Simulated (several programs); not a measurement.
**SiGe (P6_3mc) from semi-empirical methods to plane-wave DFT**

SiGe (P6_3mc) from a database of computed structures, relaxed with r2SCAN in the unnamed code, was computed with several methods. It is hexagonal, P6_3mc (No. 186); a = 3.905 Å, c = 6.451 Å in the conventional setting, 21.30 Å³ an atom. Si is surrounded by 4 Ge at 2.40–2.41 Å; Ge is surrounded by 4 Si at 2.40–2.41 Å. Calculated for a static, non-magnetic cell.

Space group P6_3mc (No. 186). a = 3.905 Å, b = 3.905 Å, c = 6.451 Å, α = 90.00°, β = 90.00°, γ = 120.00°
```tsv
atom	site	symmetry	x	y	z
Si	2b	3m.	0.6667	0.3333	0.8745
Ge	2b	3m.	0.6667	0.3333	0.5005
```

Gaps and times are for a single point on this cell; volume and bulk modulus come from each method's own relaxation or energy curve at fixed shape, which is too stiff where a cell has free coordinates or axes. Times are rough, from shared hosts (Arm Neoverse V1; Arm Neoverse V2). A double dagger marks a value from a curve with shape and coordinates held. A star marks a curve whose lowest point is an end point. PM6 (MOPAC), PM7 (MOPAC), GFN1-xTB (tblite), GFN2-xTB (tblite) treat a cluster of cells at its zone centre, which samples few k points: where these miss a band edge, the gap comes out too large for that reason alone. Gaps from k meshes are read at a limited set of points (mesh, symmetry points, PBE's band edges), so each method's own least gap may be somewhat smaller. Force fields have no electrons; where one was fitted to this phase, its volume and modulus reflect the fit. xTB and the PM methods were fitted mostly to molecules, and can miss a solid's gap by electronvolts. Minimal bases can be far off for gaps. Times of the plane-wave ladder aren't listed, since it ran on unlike processors and cards. GLLB-SC's gap includes the derivative discontinuity. G0W0 is at finite bands, cutoff and mesh. d marks a direct gap, i an indirect one (no mark: not told apart), a dash a value that wasn't computed or didn't pass its checks.

```json
{"method": "SiCGe.tersoff (LAMMPS)", "kind": "force field", "gap (eV)": "–", "own volume (Å³/atom)": "21.27", "bulk modulus (GPa)": "86‡", "atoms computed": "4", "processor time": "–"}
{"method": "light PBE (260 eV and a coarse mesh)", "kind": "light plane-wave", "gap (eV)": "0.45 i", "own volume (Å³/atom)": "–", "bulk modulus (GPa)": "–", "atoms computed": "4", "processor time": "2.3 s"}
{"method": "PBE/SZV (CP2K)", "kind": "small basis", "gap (eV)": "2.14 d", "own volume (Å³/atom)": "22.08‡", "bulk modulus (GPa)": "86‡", "atoms computed": "4", "processor time": "–"}
{"method": "GFN1-xTB (tblite)", "kind": "tight binding", "gap (eV)": "0.34", "own volume (Å³/atom)": "23.51*‡", "bulk modulus (GPa)": "76*‡", "atoms computed": "cluster", "processor time": "–"}
{"method": "GFN2-xTB (tblite)", "kind": "tight binding", "gap (eV)": "1.74", "own volume (Å³/atom)": "20.44‡", "bulk modulus (GPa)": "81‡", "atoms computed": "cluster", "processor time": "–"}
{"method": "PM7 (MOPAC)", "kind": "semi-empirical", "gap (eV)": "5.23", "own volume (Å³/atom)": "19.96‡", "bulk modulus (GPa)": "189‡", "atoms computed": "cluster", "processor time": "–"}
{"method": "PBE/DZVP (CP2K)", "kind": "small basis", "gap (eV)": "0.46 i", "own volume (Å³/atom)": "22.12‡", "bulk modulus (GPa)": "74‡", "atoms computed": "4", "processor time": "–"}
{"method": "PBE", "kind": "semilocal", "gap (eV)": "0.45 i", "own volume (Å³/atom)": "21.91", "bulk modulus (GPa)": "74‡", "atoms computed": "4", "processor time": "–"}
{"method": "PBE/single zeta (GPAW)", "kind": "small basis", "gap (eV)": "0.75 d", "own volume (Å³/atom)": "–", "bulk modulus (GPa)": "–", "atoms computed": "4", "processor time": "–"}
{"method": "r2SCAN", "kind": "semilocal", "gap (eV)": "0.66 i", "own volume (Å³/atom)": "21.30", "bulk modulus (GPa)": "85‡", "atoms computed": "4", "processor time": "–"}
{"method": "PM6 (MOPAC)", "kind": "semi-empirical", "gap (eV)": "5.34", "own volume (Å³/atom)": "–", "bulk modulus (GPa)": "–", "atoms computed": "cluster", "processor time": "–"}
{"method": "GLLB-SC (GPAW)", "kind": "model potential", "gap (eV)": "0.80", "own volume (Å³/atom)": "–", "bulk modulus (GPa)": "–", "atoms computed": "4", "processor time": "–"}
{"method": "G0W0@PBE (140 eV screening cutoff)", "kind": "many-body", "gap (eV)": "0.87", "own volume (Å³/atom)": "–", "bulk modulus (GPa)": "–", "atoms computed": "4", "processor time": "–"}
{"method": "G0W0@r2SCAN (210 eV screening cutoff)", "kind": "many-body", "gap (eV)": "1.03", "own volume (Å³/atom)": "–", "bulk modulus (GPa)": "–", "atoms computed": "4", "processor time": "–"}
```

Against r2SCAN (0.66 eV) and with closed or daggered gaps left aside, the nearest gap at the points sampled is that of PBE/single zeta (GPAW) (+0.09 eV) and the farthest that of PM6 (MOPAC) (+4.68 eV). r2SCAN is only a yardstick of convenience: semilocal gaps usually lie below measured ones, which GLLB-SC and hybrids aim to mend.

Volumes against r2SCAN's: SiCGe.tersoff (LAMMPS) -0.1 %, PBE +2.9 %.

Spin-orbit coupling is left out.
